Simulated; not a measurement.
# YS (quartet): PBE, r2SCAN, PBE0, B3LYP, wB97M-V, HSE06 over vertical spin and charge gaps, def2-TZVPP

Aim: run YS (quartet) with these functionals over vertical spin and charge gaps, and hold them against the top wave-function level at the same points.

Method: def2-TZVPP, all electrons in the functionals; program: unnamed code, Gaussian basis.

Plan: PBE, r2SCAN, PBE0, B3LYP, wB97M-V, HSE06, at charge 0, quartet; charge 0, doublet; charge 0, sextet; charge 1, triplet; charge 1, quintet (not every functional at every point).

13 further runs of the same task are left out: 10 for a known fault of the program, 3 set aside as unsound or not needed.

### Step 1. The system

The geometry is a PBE0/def2-TZVP stationary point (not a proven minimum). No spin-orbit coupling is included. Elements past krypton take def2 core potentials.

2 atoms, charge 0, spin multiplicity 4.

Atoms are counted from 1 here; the program's logs count them from 0.

Bond lengths: Y1–S2 2.552 Å.

No dispersion term is added; wB97M-V holds VV10 nonlocal correlation. B3LYP takes the VWN-RPA correlation. HSE06 is the plane-wave form.

The geometry shown and the zero of energy belong to the point charge 0, quartet. The yardstick, UCCSD(T), and other wave-function levels (R restricted, U unrestricted, valence and pair active spaces) come from earlier runs.

### Step 2. PBE, charge 0, quartet

File in.yaml:

```yaml
crystal:
  periodic: [false, false, false]
  atoms:
    - {symbol: Y, position_ang: [0.000000, 0.000000, 0.000000]}
    - {symbol: S, position_ang: [0.000000, 0.000000, 2.552200]}
basis:
  gaussian: {orbitals: def2-TZVPP}
magnetization: {spin_polarized: true, initial_magnetization: 3}
hamiltonian: {xc: {name: PBE}}
output: {orbitals: {seedname: orbitals}}
```

Command:

```
dft run in.yaml --threads 2 --pin off --events-out ev --progress --plain --max-ram 15360MiB --backend cuda --devices 0, --max-vram 18GiB
```

The program printed (excerpt; [...] marks lines left out):

```text
Functional definition: PBE
  name "PBE"
  cite "Perdew, Burke & Ernzerhof, Phys. Rev. Lett. 77, 3865 (1996) doi:10.1103/PhysRevLett.77.3865"
  parent pbe
[...]
633 factors; their error is unknown
[...]
mean field -11871.78887171 eV, -436.2801940478 hartree, gradient 4.2e-6 eV, S^2 3.753795; 16 other end points of the search recorded, 0 dependent functions left out
reference -11871.78891126 eV, -436.2801955012 hartree; 15, 12 occupied and 83, 86 virtual orbitals, 633 factors
Total energy: -11871.78891126 eV, -436.2801955012 hartree
```

Run time: 5.5 s. Hardware: 1 × H100 (card shared with other runs) with 2 threads of AMD EPYC 7R13, shared host; peak host memory 0.79 GiB.

From the report: ⟨S²⟩ of the determinant 3.754 (pure quartet: 3.75).

### Step 3. PBE, charge 0, doublet

in.yaml: that of step 2 with these lines changed.

```diff
@@ -7,3 +7,3 @@
   gaussian: {orbitals: def2-TZVPP}
-magnetization: {spin_polarized: true, initial_magnetization: 3}
+magnetization: {spin_polarized: true, initial_magnetization: 1}
 hamiltonian: {xc: {name: PBE}}
```

The command is unchanged.

The program printed (excerpt; [...] marks lines left out):

```text
Functional definition: PBE
  name "PBE"
  cite "Perdew, Burke & Ernzerhof, Phys. Rev. Lett. 77, 3865 (1996) doi:10.1103/PhysRevLett.77.3865"
  parent pbe
[...]
633 factors; their error is unknown
[...]
mean field -11873.73452619 eV, -436.3516955312 hartree, gradient 1.7e-5 eV, S^2 0.754470; 12 other end points of the search recorded, 0 dependent functions left out
reference -11873.73456397 eV, -436.3516969195 hartree; 14, 13 occupied and 84, 85 virtual orbitals, 633 factors
Total energy: -11873.73456397 eV, -436.3516969195 hartree
```

Run time: 8.5 s. Hardware: 1 × H100 (card shared with other runs) with 2 threads of AMD EPYC 7R13, shared host; peak host memory 0.79 GiB.

From the report: ⟨S²⟩ of the determinant 0.754 (pure doublet: 0.75).

From charge 0, quartet: -44.9 kcal/mol.

### Step 4. PBE, charge 0, sextet

in.yaml: that of step 3 with these lines changed.

```diff
@@ -7,3 +7,3 @@
   gaussian: {orbitals: def2-TZVPP}
-magnetization: {spin_polarized: true, initial_magnetization: 1}
+magnetization: {spin_polarized: true, initial_magnetization: 5}
 hamiltonian: {xc: {name: PBE}}
```

The command is unchanged.

The program printed (excerpt; [...] marks lines left out):

```text
Functional definition: PBE
  name "PBE"
  cite "Perdew, Burke & Ernzerhof, Phys. Rev. Lett. 77, 3865 (1996) doi:10.1103/PhysRevLett.77.3865"
  parent pbe
[...]
633 factors; their error is unknown
[...]
mean field -11867.35951946 eV, -436.1174183548 hartree, gradient 9.3e-6 eV, S^2 8.754572; 9 other end points of the search recorded, 0 dependent functions left out
reference -11867.35956176 eV, -436.1174199094 hartree; 16, 11 occupied and 82, 87 virtual orbitals, 633 factors
Total energy: -11867.35956176 eV, -436.1174199094 hartree
```

Run time: 6.5 s. Hardware: 1 × H100 (card shared with other runs) with 2 threads of AMD EPYC 7R13, shared host; peak host memory 0.8 GiB.

From the report: ⟨S²⟩ of the determinant 8.755 (pure sextet: 8.75).

From charge 0, quartet: +102.1 kcal/mol.

### Step 5. PBE, charge 1, triplet

in.yaml: that of step 4 with these lines changed.

```diff
@@ -7,3 +7,4 @@
   gaussian: {orbitals: def2-TZVPP}
-magnetization: {spin_polarized: true, initial_magnetization: 5}
+total_charge: 1
+magnetization: {spin_polarized: true, initial_magnetization: 2}
 hamiltonian: {xc: {name: PBE}}
```

Launched as before.

The program printed (excerpt; [...] marks lines left out):

```text
Functional definition: PBE
  name "PBE"
  cite "Perdew, Burke & Ernzerhof, Phys. Rev. Lett. 77, 3865 (1996) doi:10.1103/PhysRevLett.77.3865"
  parent pbe
[...]
633 factors; their error is unknown
[...]
mean field -11865.94017339 eV, -436.0652583490 hartree, gradient 1.5e-5 eV, S^2 2.004128; 13 other end points of the search recorded, 0 dependent functions left out
reference -11865.94021685 eV, -436.0652599460 hartree; 14, 12 occupied and 84, 86 virtual orbitals, 633 factors
Total energy: -11865.94021685 eV, -436.0652599460 hartree
```

Run time: 11 s. Hardware: 1 × H100 (card shared with other runs) with 2 threads of AMD EPYC 7R13, shared host; peak host memory 0.79 GiB.

From the report: ⟨S²⟩ of the determinant 2.004 (pure triplet: 2.00).

From charge 0, quartet: +134.9 kcal/mol.

### Step 6. PBE, charge 1, quintet

in.yaml: that of step 5 with these lines changed.

```diff
@@ -8,3 +8,3 @@
 total_charge: 1
-magnetization: {spin_polarized: true, initial_magnetization: 2}
+magnetization: {spin_polarized: true, initial_magnetization: 4}
 hamiltonian: {xc: {name: PBE}}
```

Same command.

The program printed (excerpt; [...] marks lines left out):

```text
Functional definition: PBE
  name "PBE"
  cite "Perdew, Burke & Ernzerhof, Phys. Rev. Lett. 77, 3865 (1996) doi:10.1103/PhysRevLett.77.3865"
  parent pbe
[...]
633 factors; their error is unknown
[...]
mean field -11862.79829139 eV, -435.9497963150 hartree, gradient 2.0e-6 eV, S^2 6.004680; 16 other end points of the search recorded, 0 dependent functions left out
reference -11862.79833890 eV, -435.9497980611 hartree; 15, 11 occupied and 83, 87 virtual orbitals, 633 factors
Total energy: -11862.79833890 eV, -435.9497980611 hartree
```

Wall time 9.5 s (1 × H100 (card shared with other runs) with 2 threads of AMD EPYC 7R13, shared host); peak host memory 0.8 GiB.

From the report: ⟨S²⟩ of the determinant 6.005 (pure quintet: 6.00).

From charge 0, quartet: +207.3 kcal/mol.

### Step 7. r2SCAN, charge 0, quartet

File in.yaml:

```yaml
crystal:
  periodic: [false, false, false]
  atoms:
    - {symbol: Y, position_ang: [0.000000, 0.000000, 0.000000]}
    - {symbol: S, position_ang: [0.000000, 0.000000, 2.552200]}
basis:
  gaussian: {orbitals: def2-TZVPP}
magnetization: {spin_polarized: true, initial_magnetization: 3}
hamiltonian: {xc: {name: r2SCAN}}
output: {forces: true}
```

Launched as before.

The program printed (excerpt; [...] marks lines left out):

```text
Functional definition: r2SCAN
  name "r2SCAN"
  cite "Furness, Kaplan, Ning, Perdew & Sun, J. Phys. Chem. Lett. 11, 8208 (2020) doi:10.1021/acs.jpclett.0c02405"
  cite "Furness, Kaplan, Ning, Perdew & Sun, J. Phys. Chem. Lett. 11, 9248 (2020) doi:10.1021/acs.jpclett.0c03077"
  parent r2scan
[...]
633 factors; their error is unknown
[...]
mean field -11876.13840486 eV, -436.4400364429 hartree, gradient 1.9e-6 eV, S^2 3.758013; 17 other end points of the search recorded, 0 dependent functions left out
[...]
reference -11876.13842869 eV, -436.4400373185 hartree; 15, 12 occupied and 83, 86 virtual orbitals, 633 factors
Total energy: -11876.13842869 eV, -436.4400373185 hartree
Atom 0 at     0.000000     0.000000     0.000000 Å, force    -0.000000     0.000000    -0.040819 eV/Å
Atom 1 at     0.000000     0.000000     2.552200 Å, force     0.000000    -0.000000     0.040819 eV/Å
Dipole moment:    -0.000000    -0.000000    -0.865508 e Å
```

Wall time 14 s (1 × H100 (card shared with other runs) with 2 threads of AMD EPYC 7R13, shared host); peak host memory 0.83 GiB.

From the report: ⟨S²⟩ of the determinant 3.758 (pure quartet: 3.75).

### Step 8. r2SCAN, charge 0, doublet

in.yaml: that of step 7 with these lines changed.

```diff
@@ -7,3 +7,3 @@
   gaussian: {orbitals: def2-TZVPP}
-magnetization: {spin_polarized: true, initial_magnetization: 3}
+magnetization: {spin_polarized: true, initial_magnetization: 1}
 hamiltonian: {xc: {name: r2SCAN}}
```

The command is unchanged.

The program printed (excerpt; [...] marks lines left out):

```text
Functional definition: r2SCAN
  name "r2SCAN"
  cite "Furness, Kaplan, Ning, Perdew & Sun, J. Phys. Chem. Lett. 11, 8208 (2020) doi:10.1021/acs.jpclett.0c02405"
  cite "Furness, Kaplan, Ning, Perdew & Sun, J. Phys. Chem. Lett. 11, 9248 (2020) doi:10.1021/acs.jpclett.0c03077"
  parent r2scan
[...]
633 factors; their error is unknown
[...]
mean field -11877.76053414 eV, -436.4996485944 hartree, gradient 1.4e-5 eV, S^2 0.754489; 11 other end points of the search recorded, 0 dependent functions left out
[...]
reference -11877.76056147 eV, -436.4996495986 hartree; 14, 13 occupied and 84, 85 virtual orbitals, 633 factors
Total energy: -11877.76056147 eV, -436.4996495986 hartree
Atom 0 at     0.000000     0.000000     0.000000 Å, force    -0.000000     0.000000     3.537766 eV/Å
Atom 1 at     0.000000     0.000000     2.552200 Å, force     0.000000    -0.000000    -3.537766 eV/Å
Dipole moment:    -0.000000    -0.000000    -1.554172 e Å
```

It took 13 s on 1 × H100 (card shared with other runs) with 2 threads of AMD EPYC 7R13, shared host; peak host memory 0.83 GiB.

From the report: ⟨S²⟩ of the determinant 0.754 (pure doublet: 0.75).

From charge 0, quartet: -37.4 kcal/mol.

### Step 9. r2SCAN, charge 0, sextet

in.yaml: that of step 8 with these lines changed.

```diff
@@ -7,3 +7,3 @@
   gaussian: {orbitals: def2-TZVPP}
-magnetization: {spin_polarized: true, initial_magnetization: 1}
+magnetization: {spin_polarized: true, initial_magnetization: 5}
 hamiltonian: {xc: {name: r2SCAN}}
```

Same command.

The program printed (excerpt; [...] marks lines left out):

```text
Functional definition: r2SCAN
  name "r2SCAN"
  cite "Furness, Kaplan, Ning, Perdew & Sun, J. Phys. Chem. Lett. 11, 8208 (2020) doi:10.1021/acs.jpclett.0c02405"
  cite "Furness, Kaplan, Ning, Perdew & Sun, J. Phys. Chem. Lett. 11, 9248 (2020) doi:10.1021/acs.jpclett.0c03077"
  parent r2scan
[...]
633 factors; their error is unknown
[...]
mean field -11871.70954458 eV, -436.2772788297 hartree, gradient 1.0e-6 eV, S^2 8.759281; 14 other end points of the search recorded, 0 dependent functions left out
[...]
reference -11871.70956838 eV, -436.2772797042 hartree; 16, 11 occupied and 82, 87 virtual orbitals, 633 factors
Total energy: -11871.70956838 eV, -436.2772797042 hartree
Atom 0 at     0.000000     0.000000     0.000000 Å, force    -0.000000     0.000000    -2.672557 eV/Å
Atom 1 at     0.000000     0.000000     2.552200 Å, force     0.000000    -0.000000     2.672557 eV/Å
Dipole moment:     0.000540    -0.000000     0.457758 e Å
```

It took 16 s on 1 × H100 (card shared with other runs) with 2 threads of AMD EPYC 7R13, shared host; peak host memory 0.84 GiB.

From the report: ⟨S²⟩ of the determinant 8.759 (pure sextet: 8.75).

From charge 0, quartet: +102.1 kcal/mol.

### Step 10. r2SCAN, charge 1, triplet

in.yaml: that of step 9 with these lines changed.

```diff
@@ -7,4 +7,4 @@
   gaussian: {orbitals: def2-TZVPP}
-magnetization: {spin_polarized: true, initial_magnetization: 5}
+total_charge: 1
+magnetization: {spin_polarized: true, initial_magnetization: 2}
 hamiltonian: {xc: {name: r2SCAN}}
-output: {forces: true}
```

Launched as before.

The program printed (excerpt; [...] marks lines left out):

```text
Functional definition: r2SCAN
  name "r2SCAN"
  cite "Furness, Kaplan, Ning, Perdew & Sun, J. Phys. Chem. Lett. 11, 8208 (2020) doi:10.1021/acs.jpclett.0c02405"
  cite "Furness, Kaplan, Ning, Perdew & Sun, J. Phys. Chem. Lett. 11, 9248 (2020) doi:10.1021/acs.jpclett.0c03077"
  parent r2scan
[...]
633 factors; their error is unknown
[...]
mean field -11870.19843923 eV, -436.2217467321 hartree, gradient 6.4e-6 eV, S^2 2.007899; 17 other end points of the search recorded, 0 dependent functions left out
reference -11870.19845761 eV, -436.2217474076 hartree; 14, 12 occupied and 84, 86 virtual orbitals, 633 factors
Total energy: -11870.19845761 eV, -436.2217474076 hartree
```

Wall time 12 s (1 × H100 (card shared with other runs) with 2 threads of AMD EPYC 7R13, shared host); peak host memory 0.83 GiB.

From the report: ⟨S²⟩ of the determinant 2.008 (pure triplet: 2.00).

From charge 0, quartet: +137.0 kcal/mol.

### Step 11. r2SCAN, charge 1, quintet

in.yaml: that of step 10 with these lines changed.

```diff
@@ -8,3 +8,4 @@
 total_charge: 1
-magnetization: {spin_polarized: true, initial_magnetization: 2}
+magnetization: {spin_polarized: true, initial_magnetization: 4}
 hamiltonian: {xc: {name: r2SCAN}}
+output: {forces: true}
```

Same command.

The program printed (excerpt; [...] marks lines left out):

```text
Functional definition: r2SCAN
  name "r2SCAN"
  cite "Furness, Kaplan, Ning, Perdew & Sun, J. Phys. Chem. Lett. 11, 8208 (2020) doi:10.1021/acs.jpclett.0c02405"
  cite "Furness, Kaplan, Ning, Perdew & Sun, J. Phys. Chem. Lett. 11, 9248 (2020) doi:10.1021/acs.jpclett.0c03077"
  parent r2scan
[...]
633 factors; their error is unknown
[...]
mean field -11867.21532742 eV, -436.1121193952 hartree, gradient 6.2e-6 eV, S^2 6.009116; 16 other end points of the search recorded, 0 dependent functions left out
[...]
reference -11867.21534855 eV, -436.1121201717 hartree; 15, 11 occupied and 83, 87 virtual orbitals, 633 factors
Total energy: -11867.21534855 eV, -436.1121201717 hartree
Atom 0 at     0.000000     0.000000     0.000000 Å, force    -0.000000     0.000000    -2.276198 eV/Å
Atom 1 at     0.000000     0.000000     2.552200 Å, force     0.000000    -0.000000     2.276198 eV/Å
Dipole moment:    -0.000000    -0.000000    -0.103431 e Å
```

Wall time 14 s (1 × H100 (card shared with other runs) with 2 threads of AMD EPYC 7R13, shared host); peak host memory 0.84 GiB.

From the report: ⟨S²⟩ of the determinant 6.009 (pure quintet: 6.00).

From charge 0, quartet: +205.8 kcal/mol.

### Step 12. PBE0, charge 0, quartet

File in.yaml:

```yaml
crystal:
  periodic: [false, false, false]
  atoms:
    - {symbol: Y, position_ang: [0.000000, 0.000000, 0.000000]}
    - {symbol: S, position_ang: [0.000000, 0.000000, 2.552200]}
basis:
  gaussian: {orbitals: def2-TZVPP}
magnetization: {spin_polarized: true, initial_magnetization: 3}
hamiltonian: {xc: {name: PBE0}}
output: {forces: true, orbitals: {seedname: orbitals}}
```

The command is unchanged.

The program printed (excerpt; [...] marks lines left out):

```text
Functional definition: PBE0
  name "PBE0"
  cite "Adamo & Barone, J. Chem. Phys. 110, 6158 (1999) doi:10.1063/1.478522"
  cite "Perdew, Burke & Ernzerhof, Phys. Rev. Lett. 77, 3865 (1996) doi:10.1103/PhysRevLett.77.3865"
  parent pbe
[...]
682 factors; their error is unknown
[...]
mean field -11872.31696218 eV, -436.2996010146 hartree, gradient 2.2e-10 eV, S^2 3.755206; 3 other end points of the search recorded, 0 dependent functions left out
[...]
reference -11872.31699154 eV, -436.2996020937 hartree; 15, 12 occupied and 83, 86 virtual orbitals, 682 factors
Total energy: -11872.31699154 eV, -436.2996020937 hartree
Atom 0 at     0.000000     0.000000     0.000000 Å, force    -0.000000     0.000000     0.007424 eV/Å
Atom 1 at     0.000000     0.000000     2.552200 Å, force     0.000000    -0.000000    -0.007424 eV/Å
Dipole moment:    -0.000000    -0.000000    -0.842246 e Å
```

It took 3.5 s on 1 × H100 (card shared with other runs) with 2 threads of AMD EPYC 7R13, shared host; peak host memory 0.81 GiB.

From the report: ⟨S²⟩ of the determinant 3.755 (pure quartet: 3.75).

[end of part 1 of 3]
